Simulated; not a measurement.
# CrAs2 (C2/m): notebook

The runs below take CrAs2 through band structure, with LDA, r2SCAN.

All numbers are computed with an electronic-structure code; they aren't measurements. Logs are shortened: lines on timing, memory, paths and dates and some standing lists are left out, and cuts for length are marked.

## Step 1: Starting point

Symmetry: C2/m, No. 12, monoclinic system. The conventional cell has a = 8.846 Å, b = 3.200 Å, c = 7.406 Å, α = 90.00°, β = 120.08°, γ = 90.00°. As (site symmetry m) has 3 As at 2.42 to 2.64 Å and 3 Cr at 2.45 to 2.50 Å as nearest neighbours. As (site symmetry m) has 5 Cr at 2.52 to 2.65 Å and 3 As at 2.79 to 2.86 Å as nearest neighbours. Around Cr (site symmetry m) lie 8 As at 2.45 to 2.65 Å.

The cell comes from a database or a generator and needn't be the stable form of this composition.

## Step 2: Band structure, LDA, collinear spin, ferromagnetic start

input.yaml reads:

```yaml
crystal:
  lattice:
    - [4.423157484, -1.5998334345, 0.0]
    - [4.423157484, 1.5998334345, 0.0]
    - [-3.7122536332, 0.0, 6.4079709839]
  atoms:
    - { symbol: As, position: [0.14904296, 0.14904296, 0.03560684] }
    - { symbol: As, position: [0.85095704, 0.85095704, 0.96439316] }
    - { symbol: As, position: [0.59577277, 0.59577277, 0.3967979] }
    - { symbol: As, position: [0.40422723, 0.40422723, 0.6032021] }
    - { symbol: Cr, position: [0.84562609, 0.84562609, 0.29843162], spin: 3.0 }
    - { symbol: Cr, position: [0.15437391, 0.15437391, 0.70156838], spin: 3.0 }
hamiltonian:
  xc: lda
  pseudopotentials: { kind: paw }
magnetization:
  spin_polarized: true
kpoints:
  mp_grid: { grid: [9, 9, 4] }
  band_path:
    path:
      - [[-0.5, -0.5, 0.5], [0.0, 0.0, 0.0], [0.0, 0.0, -0.5]]
      - [[-0.5, -0.5, 0.0], [0.0, 0.0, 0.0], [0.5, 0.0, 0.0]]
      - [[0.0, -0.5, 0.5], [0.0, 0.0, 0.0], [0.5, 0.0, -0.5]]
      - [[0.0, -0.5, 0.0], [0.0, 0.0, 0.0]]
    npoints: 14
scf:
  occupations: { method: fermi_dirac, width: 0.05 }
  n_extra_bands: 15
output:
  forces: true
  stress: true
  eigenvalues: true
  fatbands: true
```

Potentials or basis: built-in PAW.

Command:

```bash
$ dft run input.yaml --threads 2 --pin off --max-ram 5632MiB --backend cpu --events-out ev --progress --plain --runs-dir out
```

The program printed:

```text
Warning: RAYON_NUM_THREADS=2 ignored (pool sized by the plan → 2); use --threads N
scf.n_extra_bands = 15 over 44 filled bands (N_el = 88.0): the run solves 59 bands
Engine: dft, x86_64-unknown-linux-gnu
Pseudopotentials: kind: paw
Pseudopotential: As, paw, valence charge 15, recommended cutoff 420 eV (normal), As.paw
Pseudopotential: Cr, paw, valence charge 14, recommended cutoff 420 eV (normal), Cr.paw
Functional definition: SPW92
  exchange = slater_x
  correlation = pw_c
Crystal: 6 atoms, lattice volume = 90.690 Å³
Basis set: ecut = 420 eV, 1779 PW (Γ)
Bands: 59, of which v1, the nominal top of the filled ones, is band 44 counted from 1 (43 counted from 0)
Symmetry: 4 space group operations
Space group: C2/m (ITA 12), of the structure as read, at distance tolerance 4.5e-5 Å
Magnetic group: BNS 12.58 (UNI 65), of the structure as read, at distance tolerance 4.5e-5 Å
k-points: 95 of 324
Non-local potential: As, projectors of the file, l = 0: 2, l = 1: 2, l = 2: 3, l = 3: 1
Non-local potential: Cr, projectors of the file, l = 0: 3, l = 1: 2, l = 2: 3, l = 3: 1
PAW form: soft (Blöchl's): semilocal exchange-correlation on the pseudo side does not see the compensation charge
PAW frozen core: As, regenerated for the run's functional, and the local potential with it (the file was generated under x = pbe(κ = 0.804, μ = 0.2195149727645171), c = pbe(β = 0.06672455060314922))
PAW frozen core: Cr, regenerated for the run's functional, and the local potential with it (the file was generated under x = pbe(κ = 0.804, μ = 0.2195149727645171), c = pbe(β = 0.06672455060314922))
PAW one-centre angular grid: As, 590 points (default); XC on 64 Gauss nodes
PAW one-centre angular grid: Cr, 590 points (default); XC on 64 Gauss nodes
Initial density: superposition of atomic densities (chi_scale 0.1, normalization cell)
Starting moments: Σ|m| = 6 μB on 2 of 6 sites
Initial wavefunctions: pseudopotential atomic-orbital guess
Functional: x = slater, c = lda
SCF iter   1: F=—  HF=-25748.080163 eV  |F-HF|=—  |Δ(HF+E_count)|=         —  Δρ=1.68e-1 (↑1.68e-1 ↓5.69e-2)  dr2=1.50e1  dr2_m=9.66e0  M=0.504 μB ∫|m|=0.691 μB  β_m=0.30  ethr=3.10e-3  ⟨swp⟩=5.4  Hψ=37089  notcnv=0  defer=31
Mixer restart at iter 1: flushing history
preconditioner: auto → Kerker (q_TF=auto, 2.715 Å⁻¹)  [metal: Δε(μ)=0.006 eV  Ē_g=9.793 eV  σ=0.050 eV  W_gap=0.03  n_scr=30 (ndim 8)  ℏωp=22.1 eV  f_vac=0.000  D(μ)=3.25/eV (n_scr^D=24)]
spin=Collinear: Kerker preconditioning applied to the charge; magnetization (m = ρ↑ − ρ↓) channel mixes plain (no charge-response kernel on spin).
SCF iter   2: F=—  HF=-25743.757810 eV  |F-HF|=—  |Δ(HF+E_count)|=    4.32e0  Δρ=1.00e-1 (↑1.00e-1 ↓5.69e-2)  dr2=3.04e0  dr2_m=4.84e0  M=0.453 μB ∫|m|=0.636 μB  β_m=0.52  ethr=3.10e-3  ⟨swp⟩=3.0  Hψ=24288  notcnv=0  defer=826
SCF iter   3: F=—  HF=-25741.930359 eV  |F-HF|=—  |Δ(HF+E_count)|=         —  Δρ=2.68e-2 (↑2.42e-2 ↓2.68e-2)  dr2=2.76e-1  dr2_m=5.00e-1  M=0.195 μB ∫|m|=0.345 μB  β_m=0.52  ethr=3.10e-3  ⟨swp⟩=2.0  Hψ=15211  notcnv=0  defer=834
Mixer restart at iter 3: flushing history
SCF iter   4: F=—  HF=-25741.953760 eV  |F-HF|=—  |Δ(HF+E_count)|=   2.34e-2  Δρ=1.84e-2 (↑1.22e-2 ↓1.84e-2)  dr2=2.42e-1  dr2_m=1.76e-1  M=0.114 μB ∫|m|=0.213 μB  β_m=0.76  ethr=3.13e-4  ⟨swp⟩=2.0  Hψ=13946  notcnv=0  defer=836
SCF iter   5: F=—  HF=-25741.950408 eV  |F-HF|=—  |Δ(HF+E_count)|=   3.35e-3  Δρ=4.19e-3 (↑4.19e-3 ↓3.40e-3)  dr2=4.43e-2  dr2_m=2.25e-4  M=0.007 μB ∫|m|=0.022 μB  β_m=0.70  ethr=2.75e-4  ⟨swp⟩=3.0  Hψ=23294  notcnv=0  defer=836
SCF iter   6: F=—  HF=-25741.948137 eV  |F-HF|=—  |Δ(HF+E_count)|=   2.27e-3  Δρ=1.16e-3 (↑1.16e-3 ↓1.15e-3)  dr2=1.81e-2  dr2_m=1.98e-5  M=0.001 μB ∫|m|=0.009 μB  β_m=0.72  ethr=5.03e-5  ⟨swp⟩=2.0  Hψ=22837  notcnv=0  defer=836
SCF iter   7: F=—  HF=-25741.948104 eV  |F-HF|=—  |Δ(HF+E_count)|=   3.30e-5  Δρ=1.35e-3 (↑1.35e-3 ↓1.27e-3)  dr2=6.30e-3  dr2_m=3.71e-6  M=0.001 μB ∫|m|=0.004 μB  β_m=0.86  ethr=2.06e-5  ⟨swp⟩=1.8  Hψ=11701  notcnv=0  defer=836
SCF iter   8: F=—  HF=-25741.949143 eV  |F-HF|=—  |Δ(HF+E_count)|=   1.04e-3  Δρ=4.79e-4 (↑4.79e-4 ↓3.80e-4)  dr2=9.97e-4  dr2_m=4.72e-6  M=0.001 μB ∫|m|=0.001 μB  β_m=0.73  ethr=7.16e-6  ⟨swp⟩=2.0  Hψ=12667  notcnv=0  defer=836
SCF iter   9: F=—  HF=-25741.949206 eV  |F-HF|=—  |Δ(HF+E_count)|=   6.34e-5  Δρ=1.32e-4 (↑1.32e-4 ↓1.30e-4)  dr2=2.09e-4  dr2_m=1.33e-7  M=-0.000 μB ∫|m|=0.000 μB  β_m=0.73  ethr=1.13e-6  ⟨swp⟩=2.0  Hψ=18086  notcnv=0  defer=836
SCF iter  10: F=—  HF=-25741.949172 eV  |F-HF|=—  |Δ(HF+E_count)|=   3.46e-5  Δρ=5.47e-5 (↑5.47e-5 ↓4.53e-5)  dr2=2.60e-5  dr2_m=8.34e-8  M=-0.000 μB ∫|m|=0.001 μB  β_m=0.87  ethr=2.37e-7  ⟨swp⟩=2.0  Hψ=13328  notcnv=0  defer=836
SCF iter  11: F=—  HF=-25741.949167 eV  |F-HF|=—  |Δ(HF+E_count)|=   4.41e-6  Δρ=1.66e-5 (↑1.66e-5 ↓1.18e-5)  dr2=1.43e-6  dr2_m=7.23e-9  M=-0.000 μB ∫|m|=0.000 μB  β_m=0.93  ethr=2.96e-8  ⟨swp⟩=2.0  Hψ=12765  notcnv=0  defer=836
SCF iter  12: F=—  HF=-25741.949167 eV  |F-HF|=—  |Δ(HF+E_count)|=   9.11e-8  Δρ=1.81e-6 (↑1.81e-6 ↓1.66e-6)  dr2=1.56e-8  dr2_m=2.45e-10  M=0.000 μB ∫|m|=0.000 μB  β_m=0.97  ethr=1.63e-9  ⟨swp⟩=2.0  Hψ=13021  notcnv=0  defer=836
SCF iter  13: F=-25741.949167 eV  HF=-25741.949167 eV  |F-HF|=7.19e-9  |Δ(HF+E_count)|=   2.52e-9  Δρ=1.38e-6 (↑1.38e-6 ↓1.01e-6)  dr2=7.43e-9  dr2_m=3.99e-11  M=0.000 μB ∫|m|=0.000 μB  ethr=1.77e-11  ⟨swp⟩=7.8  Hψ=45049  notcnv=0
SCF 1 converged in 13 iterations: F = -25741.949167 eV  dr2 = 7.43e-9
WARN: the starting moments were not kept: the SCF closed with an absolute magnetisation of 1.9e-5 μB, where they sum to 6 μB in size (2 sites). That is at most 0.1 of that sum. Measured as dr2_m measures the in/out step, that magnetisation stands 1.1e-10 eV from none, at or under the dr2_threshold of 1.0e-7 eV: it is no larger than a step whose dr2_m would equal this threshold. The system may hold no moment; this SCF shows only that its start led to no more than that. To try another start: raise the starting moments (crystal.atoms[].spin, magnetization.per_species, magnetization.initial_magnetization, or on a non-collinear deck that types none of these the spinor_matrix: blocks that start its atoms; where the total moment is fixed, keep their sum and leave initial_magnetization as it is; typed ones take the place of any that the run laid by itself, positive ones on a crystal's lanthanoids without a Hubbard term where scf.initial_density.shell_occupations: [] is typed) or, if the notice of its spin-set hold's release reads "site moments contracting" or "site moments show no strong build", lengthen the hold (scf.mixing.spin_hold: { on: { confirm: 4 } }). Each may lead to a state that holds a moment. A second SCF, from the converged charge density, with the starting moments and any scf.initial_density.shell_occupations laid on it anew, would have followed, and was not run: the deck does not ask for one (magnetization.retry_lost_moments is false, the default). To let it run, set magnetization.retry_lost_moments: true and run the deck again, where that key's refused combinations let it; where memory then withholds it, that run's warning says so.
NSCF: frozen V_eff on 102 k-points
SCF converged after 13 iterations
Magnetization: 0.0000 μB (44.0000 up, 44.0000 down)
Absolute magnetization: 0.0000 μB (∫|ρ↑−ρ↓|, with the PAW one-centre terms)
Spin contamination: 0.0000 ħ² per cell (⟨S²⟩ above its minimum at these occupations)
Per-site moments (μB) at R_I (Å): [(-6.827443520121304e-7, 0.9966350320767313), (-6.827443518193125e-7, 0.9966350320767313), (-9.104508685419305e-7, 1.0411710984409521), (-9.104508683249996e-7, 1.0411710984409521), (6.796069389904125e-6, 1.008613725555802), (6.796069389898711e-6, 1.008613725555802)]
Free energy (F): -25741.949167 eV
Harris-Foulkes:  -25741.949167 eV  (|F-HF|=7.19e-9)
Internal energy: -25741.926759 eV  (E = F + TS)
E sigma→0 (E₀):  -25741.937963 eV
Entropy (-TS):   -0.022408 eV (-3.735 meV/atom)
Fermi energy:    15.531749 eV
--- Per-component energies (eV) ---
  E_band       = -1047.094601
  E_kinetic    = 1111.706207
  E_local      = -8286.446718  (includes V_loc(G=0)·N_el)
  E_nonlocal   = -2490.322226
  E_hartree    = 4439.435298
  E_xc         = -598.413094
  E_vxc        = -680.939563  (∫ρ·V_xc dr)
  E_paw        = -9301.016157  (= ΣΔE_a)
  E_vpaw       = 420.031183  (= ΣTr[D̂ρ^β])
  E_aug_tail   = 0.000713  (compensation charges beyond the density's cutoff)
  E_ewald      = -10625.901952
  E_core_change = 9.031170  (= ΣΔE_core)
  E_smearing   = -0.022408  (= −TS)
  E_closure    = 0.000000  (closes the sum)
  Σ components = -25741.949167   (vs F -25741.949167, Δ=0.00e0)
--- Forces (eV/Å), atoms counted from 1 ---
  atom   1  As     0.18913311     0.00000000     0.06457239
  atom   2  As    -0.18913311     0.00000000    -0.06457239
  atom   3  As     0.01772518     0.00000000    -0.02972703
  atom   4  As    -0.01772518     0.00000000     0.02972703
  atom   5  Cr     0.07037831     0.00000000     0.10731543
  atom   6  Cr    -0.07037831     0.00000000    -0.10731543
  max |Σ_I F_I| component: 2.78e-17 eV/Å
--- Stress (GPa, compression-positive) ---
       -5.995908       0.000000       0.396697
        0.000000      -6.336623       0.000000
        0.396697       0.000000      -7.122745
  P = ⅓ Tr σ = -6.4851 GPa (-64.851 kbar)
--- Band table (eV; the first three rows and the last of 190) ---
  k-point 0 ↑: bands = ["-55.5278", "-55.5193", "-27.3489", "-27.3170", "-27.3080", "-27.2619", "-27.1452", "-27.1361", "-20.8636", "-20.8210", "-20.7964", "-20.7856", "-20.7497", "-20.7243", "-20.7113", "-20.7081", "-20.7052", "-20.6779", "-20.5812", "-20.5747", "-20.5735", "-20.5634", "-20.5624", "-20.5598", "-20.5517", "-20.5480", "-20.5476", "-20.5318", "0.1516", "2.3027", "4.9062", "6.5665", "8.6348", "9.8172", "10.3106", "12.3258", "13.2293", "13.2762", "13.3675", "13.5410", "13.9950", "14.1918", "14.4334", "15.2020", "15.8957", "16.9389", "17.2541", "17.6770", "17.7105", "17.9224", "18.7625", "18.8340", "18.9314", "20.3776", "20.9806", "21.9400", "23.0517", "23.6129", "25.5175"]
  k-point 1 ↑: bands = ["-55.5277", "-55.5194", "-27.3482", "-27.3170", "-27.3081", "-27.2627", "-27.1452", "-27.1361", "-20.8636", "-20.8210", "-20.7964", "-20.7856", "-20.7497", "-20.7243", "-20.7113", "-20.7081", "-20.7051", "-20.6779", "-20.5813", "-20.5748", "-20.5735", "-20.5634", "-20.5624", "-20.5599", "-20.5517", "-20.5480", "-20.5476", "-20.5318", "0.3125", "1.8756", "5.2499", "6.6209", "8.8237", "9.8473", "10.1933", "12.3861", "12.6260", "13.1706", "13.4264", "13.7823", "14.0553", "14.1215", "14.2708", "15.2128", "16.0968", "16.6886", "16.8698", "17.2874", "17.7432", "18.0957", "18.7783", "19.2189", "19.5376", "20.2395", "21.4358", "22.0994", "22.9407", "23.7882", "25.0348"]
  k-point 2 ↑: bands = ["-55.5276", "-55.5194", "-27.3474", "-27.3169", "-27.3081", "-27.2635", "-27.1452", "-27.1361", "-20.8636", "-20.8210", "-20.7964", "-20.7855", "-20.7496", "-20.7243", "-20.7113", "-20.7081", "-20.7051", "-20.6778", "-20.5814", "-20.5748", "-20.5735", "-20.5633", "-20.5624", "-20.5600", "-20.5517", "-20.5480", "-20.5476", "-20.5318", "0.5709", "1.4079", "5.5204", "6.6770", "9.1779", "9.7557", "10.2595", "11.4552", "13.1096", "13.1500", "13.3201", "13.6559", "13.8638", "14.3113", "14.7338", "14.7737", "16.3411", "16.5444", "16.6437", "17.0453", "17.5218", "18.1625", "18.7964", "19.8439", "19.8812", "19.9844", "21.7492", "22.1855", "23.4543", "23.5578", "24.7629"]
  k-point 94 ↓: bands = ["-55.5272", "-55.5189", "-27.3484", "-27.3235", "-27.3143", "-27.2614", "-27.1463", "-27.1355", "-20.8856", "-20.8592", "-20.7841", "-20.7456", "-20.7420", "-20.7298", "-20.7144", "-20.7042", "-20.6901", "-20.6838", "-20.5836", "-20.5771", "-20.5694", "-20.5680", "-20.5619", "-20.5579", "-20.5573", "-20.5439", "-20.5429", "-20.5318", "1.9787", "2.2718", "3.7870", "3.9641", "8.9090", "9.1728", "12.2301", "12.6619", "13.2808", "13.3491", "13.7500", "13.9986", "14.2728", "14.4085", "14.7460", "14.8514", "15.9988", "16.2899", "17.0233", "17.1159", "17.7884", "18.5674", "18.7272", "19.0398", "19.7144", "19.9342", "22.0398", "22.3183", "23.6061", "24.1968", "24.5802"]
```

Wall time 1.7 min (2 threads of AMD EPYC 7R43 (Zen 3), shared host); peak memory 0.89 GiB.

Results:

| Item | Value |
| --- | --- |
| Free energy | -25741.9492 eV |
| Pressure | -6.5 GPa |
| Largest force | 0.200 eV/Å |
| Band gap on the k mesh | none (metal or under the smearing width) |
| Net moment | 0.00 μB per cell |
| Absolute moment | 0.00 μB per cell |

Forces on the atoms (eV/Å):
```
As   0.189  0.000  0.065
As  -0.189  0.000 -0.065
As   0.018  0.000 -0.030
As  -0.018  0.000  0.030
Cr   0.070  0.000  0.107
Cr  -0.070  0.000 -0.107
```

Stress tensor (GPa, compression positive):
```
-6.00  0.00  0.40
 0.00 -6.34  0.00
 0.40  0.00 -7.12
```

Levels at the corners of the path, in eV from the Fermi level:
Spin up:
```tsv
point	band 41	band 42	band 43	band 44	band 45	band 46	band 47	band 48
X	-1.24	-0.99	-0.69	-0.39	0.76	0.85	0.98	1.52
Γ	-1.54	-1.34	-1.10	-0.33	0.36	1.41	1.72	2.15
Y	-1.67	-1.22	-0.80	-0.76	0.81	1.01	1.11	1.51
L	-1.20	-0.82	-0.62	-0.61	-0.30	0.94	1.85	2.07
Γ	-1.54	-1.34	-1.10	-0.33	0.36	1.41	1.72	2.15
Z	-2.24	-1.70	-1.38	0.21	0.54	0.67	1.13	1.27
N	-2.25	-1.96	-1.10	-0.43	0.27	0.55	0.65	1.31
Γ	-1.54	-1.34	-1.10	-0.33	0.36	1.41	1.72	2.15
M	-2.25	-1.96	-1.10	-0.43	0.27	0.55	0.65	1.31
R	-2.24	-1.70	-1.38	0.21	0.54	0.67	1.13	1.27
Γ	-1.54	-1.34	-1.10	-0.33	0.36	1.41	1.72	2.15
```
Spin down:
```tsv
point	band 41	band 42	band 43	band 44	band 45	band 46	band 47	band 48
X	-1.24	-0.99	-0.69	-0.39	0.76	0.85	0.98	1.52
Γ	-1.54	-1.34	-1.10	-0.33	0.36	1.41	1.72	2.15
Y	-1.67	-1.22	-0.80	-0.76	0.81	1.01	1.11	1.51
L	-1.20	-0.82	-0.62	-0.61	-0.30	0.94	1.85	2.07
Γ	-1.54	-1.34	-1.10	-0.33	0.36	1.41	1.72	2.15
Z	-2.24	-1.70	-1.38	0.21	0.54	0.67	1.13	1.27
N	-2.25	-1.96	-1.10	-0.43	0.27	0.55	0.65	1.31
Γ	-1.54	-1.34	-1.10	-0.33	0.36	1.41	1.72	2.15
M	-2.25	-1.96	-1.10	-0.43	0.27	0.55	0.65	1.31
R	-2.24	-1.70	-1.38	0.21	0.54	0.67	1.13	1.27
Γ	-1.54	-1.34	-1.10	-0.33	0.36	1.41	1.72	2.15
```

Caveat: the starting moments collapsed, and a magnetic state may lie lower; the PAW data sets come from PBE, with cores solved anew for the run's functional, which leaves a small shift of forces and pressure; the starting moments weren't kept.

## Step 3: Band structure, r2SCAN, collinear spin, ferromagnetic start

input.yaml: that of step 2 with these lines changed.

```diff
@@ -13,3 +13,3 @@
 hamiltonian:
-  xc: lda
+  xc: r2scan
   pseudopotentials: { kind: paw }
@@ -33,2 +33,2 @@
   eigenvalues: true
-  fatbands: true
+  fatbands: false
```

Potentials or basis: built-in PAW.

Command:

```bash
$ dft run input.yaml --threads 2 --pin off --max-ram 5632MiB --backend cpu --events-out ev --progress --plain --runs-dir out
```

Wall time 11 min (2 threads of AMD EPYC 7R43 (Zen 3), shared host); peak memory 3.6 GiB.

It converged, with:

```yaml
Free_energy: -26223.9471 eV
Pressure: 4.5 GPa
Largest_force: 0.364 eV/Å
Band_gap_on_the_k_mesh: none (metal or under the smearing width)
Net_moment: 2.14 μB per cell
Absolute_moment: 3.63 μB per cell
Site_moments: As -0.09, -0.14; Cr +1.35 μB
```

Forces on the atoms (eV/Å):
```
As  -0.152  0.000  0.105
As   0.152  0.000 -0.105
As   0.046  0.000  0.101
As  -0.046  0.000 -0.101
Cr  -0.208  0.000  0.298
Cr   0.208  0.000 -0.298
```

Stress tensor (GPa, compression positive):
```
3.03 0.00 0.36
0.00 9.11 0.00
0.36 0.00 1.26
```

Levels at the corners of the path, in eV from the Fermi level:
Spin up:
```
point  band 41  band 42  band 43  band 44  band 45  band 46  band 47  band 48  band 49  band 50
    X    -1.75    -1.25    -1.16    -0.99     0.68     0.92     1.00     1.46     2.39     3.43
    Γ    -1.78    -1.71    -1.34    -1.00    -0.07     1.26     1.39     2.27     2.41     2.46
    Y    -2.20    -1.47    -1.28    -0.98     0.22     0.92     0.94     1.41     1.84     2.75
    L    -1.37    -1.26    -1.18    -0.85    -0.82     0.54     1.58     2.35     2.48     3.23
    Γ    -1.78    -1.71    -1.34    -1.00    -0.07     1.26     1.39     2.27     2.41     2.46
    Z    -2.57    -2.09    -1.70    -0.34    -0.19    -0.12     0.97     1.15     1.44     1.88
    N    -2.30    -2.28    -1.33    -1.03    -0.28    -0.10     0.12     1.12     1.90     2.07
    Γ    -1.78    -1.71    -1.34    -1.00    -0.07     1.26     1.39     2.27     2.41     2.46
    M    -2.30    -2.28    -1.33    -1.03    -0.28    -0.10     0.12     1.12     1.90     2.07
    R    -2.57    -2.09    -1.70    -0.34    -0.19    -0.12     0.97     1.15     1.44     1.88
    Γ    -1.78    -1.71    -1.34    -1.00    -0.07     1.26     1.39     2.27     2.41     2.46
```
Spin down:
```
point  band 41  band 42  band 43  band 44  band 45  band 46
    X    -0.48    -0.47     0.20     0.56     1.20     1.51
    Γ    -1.10    -0.83    -0.54     0.80     1.38     2.16
    Y    -0.85    -0.84    -0.23    -0.06     1.69     1.91
    L    -0.58    -0.04     0.26     0.27     0.78     1.92
    Γ    -1.10    -0.83    -0.54     0.80     1.38     2.16
    Z    -1.80    -1.20    -1.03     1.20     1.89     2.00
    N    -2.01    -1.52    -0.78     0.51     1.11     1.87
    Γ    -1.10    -0.83    -0.54     0.80     1.38     2.16
    M    -2.01    -1.52    -0.78     0.51     1.11     1.87
    R    -1.80    -1.20    -1.03     1.20     1.89     2.00
    Γ    -1.10    -0.83    -0.54     0.80     1.38     2.16
```

Caveat: the magnetic or orbital state may not be the lowest; only a ferromagnetic start was run, and an antiferromagnetic order may lie lower in energy; the PAW data sets come from PBE, with cores solved anew for the run's functional, which leaves a small shift of forces and pressure.
